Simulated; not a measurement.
**Na: a sweep of the sphere radii**

How much do the results for Na depend on the sphere radii?

Computed with an electronic-structure code (DFT, PBEsol, all-electron LAPW, scalar-relativistic, unless a step's input says otherwise).

1 further run of the same task is left out (it didn't finish).

**1. The system as given**

Symmetry: Im-3m, No. 229, cubic system. Conventional cell: a = 4.208 Å, b = 4.208 Å, c = 4.208 Å, α = 90.00°, β = 90.00°, γ = 90.00°. Na (site symmetry m-3m) has 8 Na at 3.64 Å as nearest neighbours.

Coordinates:

```
CELL_PARAMETERS angstrom
-2.10403 2.10403 2.10403
2.10403 -2.10403 2.10403
2.10403 2.10403 -2.10403
ATOMIC_POSITIONS crystal
Na 0.00000 0.00000 0.00000
```

The cell is one relaxed in the Materials Project, used as it stands.

**2. With all sphere radii typed as 1.093 Å**

The input, input.yaml:

```yaml
crystal:
  lattice:
    - [-2.1040267987, 2.1040267987, 2.1040267987]
    - [2.1040267987, -2.1040267987, 2.1040267987]
    - [2.1040267987, 2.1040267987, -2.1040267987]
  atoms:
    - { symbol: Na, position: [0.0, 0.0, 0.0] }
kpoints:
  mp_grid: { grid: [12, 12, 12] }
scf:
  occupations: { method: fermi_dirac, width: 0.05 }
hamiltonian:
  xc: pbesol
  pseudopotentials:
    kind: all_electron
    lapw: { basis_error: 0.00025, muffin_tin_radii: { Na: 1.093 } }
output:
  forces: true
  stress: true
  eigenvalues: true
```

Run with:

```bash
> dft run input.yaml --threads 1 --pin off --max-ram 2048MiB --backend cpu --events-out ev --progress --plain --runs-dir out
```

What it wrote, cut to the lines that bear on the results:

```text
LAPW: plane waves up to 9.561 Å⁻¹, error target 2.5e-4 eV per atom; small_component_spin mean_spin; Na in spheres of 1.093 Å, 9 of its electrons in bands, Dirac shells []
[...]
Pseudopotentials: kind: all_electron
Pseudopotential: Na, LAPW, valence charge 9, Koelling and Harmon's equation, gaussian nucleus
Functional definition: PBEsol
[...]
Crystal: 1 atoms, lattice volume = 37.258 Å³
Basis set: ecut = 348.28478412189907 eV, 555 PW (Γ), exchange–correlation at level 2
Bands: 9, of which v1, the nominal top of the filled ones, is band 5 counted from 1 (4 counted from 0)
Symmetry: 48 space group operations
Space group: Im-3m (ITA 229), of the structure as read, at distance tolerance 3.3e-5 Å
k-points: 72 of 1728
[...]
SCF iter   1: F=—  HF=-4409.535349 eV  |F-HF|=—  |Δ(HF+E_count)|=         —  Δρ=3.21e-3  dr2=7.48e-3  ethr=8.36e-5  ⟨swp⟩=3.2  Hψ=4333  notcnv=0
[...]
SCF iter   5: F=-4409.533668 eV  HF=-4409.533668 eV  |F-HF|=7.03e-8  |Δ(HF+E_count)|=   1.63e-6  Δρ=1.83e-5  dr2=7.72e-8  ethr=2.52e-7  ⟨swp⟩=2.0  Hψ=1552  notcnv=0
[...]
SCF converged after 5 iterations
Free energy (F): -4409.533668 eV
[...]
E sigma→0 (E₀):  -4409.530981 eV
Entropy (-TS):   -0.005376 eV (-5.376 meV/atom)
Fermi energy:    1.511748 eV
[...]
--- Forces (eV/Å), atoms counted from 1 ---
  atom   1  Na     0.00000000    -0.00000000     0.00000000
[...]
--- Stress (GPa, compression-positive) ---
       -0.188459      -0.000000       0.000000
       -0.000000      -0.188459       0.000000
        0.000000       0.000000      -0.188459
  P = ⅓ Tr σ = -0.1885 GPa (-1.885 kbar)
--- Band table (eV; the first three rows and the last of 72) ---
  k-point 0: bands = ["-51.2059", "-23.2754", "-23.2754", "-23.2754", "-1.7133", "13.2302", "13.2302", "13.2302", "14.2383"]
[...]
```

It took 4.7 s on 1 thread of Intel Xeon Platinum 8488C (Sapphire Rapids), shared host.

This run gives: pressure -0.19 GPa; no gap.

**3. With all sphere radii typed as 1.312 Å**

input.yaml: that of step 2 with these lines changed.

```diff
@@ -15,3 +15,3 @@
     kind: all_electron
-    lapw: { basis_error: 0.00025, muffin_tin_radii: { Na: 1.093 } }
+    lapw: { basis_error: 0.00025, muffin_tin_radii: { Na: 1.312 } }
 output:
```

Run with:

```bash
> dft run input.yaml --threads 1 --pin off --max-ram 2048MiB --backend cpu --events-out ev --progress --plain --runs-dir out
```

What it wrote, cut to the lines that bear on the results:

```text
LAPW: plane waves up to 7.825 Å⁻¹, error target 2.5e-4 eV per atom; small_component_spin mean_spin; Na in spheres of 1.312 Å, 9 of its electrons in bands, Dirac shells []
[...]
[... 3 set-up lines as earlier in the session ...]
[...]
Crystal: 1 atoms, lattice volume = 37.258 Å³
Basis set: ecut = 233.26682818945787 eV, 321 PW (Γ), exchange–correlation at level 2
Bands: 9, of which v1, the nominal top of the filled ones, is band 5 counted from 1 (4 counted from 0)
[... 2 set-up lines as earlier in the session ...]
k-points: 72 of 1728
[...]
SCF iter   1: F=—  HF=-4409.535342 eV  |F-HF|=—  |Δ(HF+E_count)|=         —  Δρ=3.08e-3  dr2=6.44e-3  ethr=7.16e-5  ⟨swp⟩=3.6  Hψ=4421  notcnv=0
[...]
the basis was enlarged: its passes take 210.2 KiB over the memory plan, 1 of 1 planned eigensolver slots
[...]
SCF iter   6: F=-4409.533707 eV  HF=-4409.533707 eV  |F-HF|=4.52e-9  |Δ(HF+E_count)|=   5.67e-8  Δρ=6.66e-6  dr2=1.08e-8  ethr=1.95e-9  ⟨swp⟩=2.0  Hψ=1552  notcnv=0
[...]
SCF converged after 6 iterations
Free energy (F): -4409.533707 eV
[...]
E sigma→0 (E₀):  -4409.531019 eV
Entropy (-TS):   -0.005376 eV (-5.376 meV/atom)
Fermi energy:    1.511648 eV
[...]
--- Forces (eV/Å), atoms counted from 1 ---
  atom   1  Na    -0.00000000     0.00000000     0.00000000
[...]
--- Stress (GPa, compression-positive) ---
       -0.187778      -0.000000       0.000000
       -0.000000      -0.187778       0.000000
        0.000000       0.000000      -0.187778
  P = ⅓ Tr σ = -0.1878 GPa (-1.878 kbar)
--- Band table (eV; the first three rows and the last of 72) ---
  k-point 0: bands = ["-51.2060", "-23.2755", "-23.2755", "-23.2755", "-1.7134", "13.2300", "13.2300", "13.2300", "14.2375"]
[...]
```

Run time: 3.3 s. Hardware: 1 thread of Intel Xeon Platinum 8488C (Sapphire Rapids), shared host.

Result: pressure -0.19 GPa; no gap.

**4. With all sphere radii typed as 1.531 Å**

input.yaml: that of step 3 with these lines changed.

```diff
@@ -15,3 +15,3 @@
     kind: all_electron
-    lapw: { basis_error: 0.00025, muffin_tin_radii: { Na: 1.312 } }
+    lapw: { basis_error: 0.00025, muffin_tin_radii: { Na: 1.531 } }
 output:
```

Run with:

```bash
> dft run input.yaml --threads 1 --pin off --max-ram 2048MiB --backend cpu --events-out ev --progress --plain --runs-dir out
```

What it wrote, cut to the lines that bear on the results:

```text
LAPW: plane waves up to 6.416 Å⁻¹, error target 2.5e-4 eV per atom; small_component_spin mean_spin; Na in spheres of 1.531 Å, 9 of its electrons in bands, Dirac shells []
[...]
[... 3 set-up lines as earlier in the session ...]
[...]
Crystal: 1 atoms, lattice volume = 37.258 Å³
Basis set: ecut = 156.85610364649162 eV, 177 PW (Γ), exchange–correlation at level 2
Bands: 9, of which v1, the nominal top of the filled ones, is band 5 counted from 1 (4 counted from 0)
[... 2 set-up lines as earlier in the session ...]
k-points: 72 of 1728
[...]
SCF iter   1: F=—  HF=-4409.535391 eV  |F-HF|=—  |Δ(HF+E_count)|=         —  Δρ=2.74e-3  dr2=4.54e-3  ethr=5.04e-5  ⟨swp⟩=3.9  Hψ=4798  notcnv=0
[...]
SCF iter   6: F=-4409.533717 eV  HF=-4409.533717 eV  |F-HF|=1.63e-9  |Δ(HF+E_count)|=   1.64e-7  Δρ=8.06e-6  dr2=1.88e-8  ethr=4.48e-9  ⟨swp⟩=2.0  Hψ=1604  notcnv=0
[...]
SCF converged after 6 iterations
Free energy (F): -4409.533717 eV
[...]
E sigma→0 (E₀):  -4409.531029 eV
Entropy (-TS):   -0.005376 eV (-5.376 meV/atom)
Fermi energy:    1.511680 eV
[...]
--- Forces (eV/Å), atoms counted from 1 ---
  atom   1  Na     0.00000000     0.00000000     0.00000000
[...]
--- Stress (GPa, compression-positive) ---
       -0.187799       0.000000       0.000000
        0.000000      -0.187799      -0.000000
        0.000000      -0.000000      -0.187799
  P = ⅓ Tr σ = -0.1878 GPa (-1.878 kbar)
--- Band table (eV; the first three rows and the last of 72) ---
  k-point 0: bands = ["-51.2060", "-23.2755", "-23.2755", "-23.2755", "-1.7134", "13.2301", "13.2301", "13.2301", "14.2375"]
[...]
```

Run time: 2.3 s. Hardware: 1 thread of Intel Xeon Platinum 8488C (Sapphire Rapids), shared host.

Read from it: pressure -0.19 GPa; no gap.

**5. All runs together**

| sphere radius (Å) | energy from the first row (meV/atom) | pressure (GPa) | SCF cycles, all passes | time |
| --- | --- | --- | --- | --- |
| all sphere radii typed as 1.093 Å | 0.00 | -0.19 | 5 | 4.7 s |
| all sphere radii typed as 1.312 Å | -0.04 | -0.19 | 6 | 3.3 s |
| all sphere radii typed as 1.531 Å | -0.05 | -0.19 | 6 | 2.3 s |

Energies are those extrapolated to zero smearing.

**6. Summary of results**

```
                                                                         quantity                                             value
largest change of energy from «all sphere radii typed as 1.093 Å» (zero smearing)  0.0 meV/atom (all sphere radii typed as 1.531 Å)
                                                     pressure, in all runs (LAPW)                                         -0.19 GPa
```

Across the runs the energy spans 0.0 meV/atom. A complete basis would give the same answer for any radius, so the spread shows part of the basis error. The pressure spans under 0.01 GPa (LAPW).
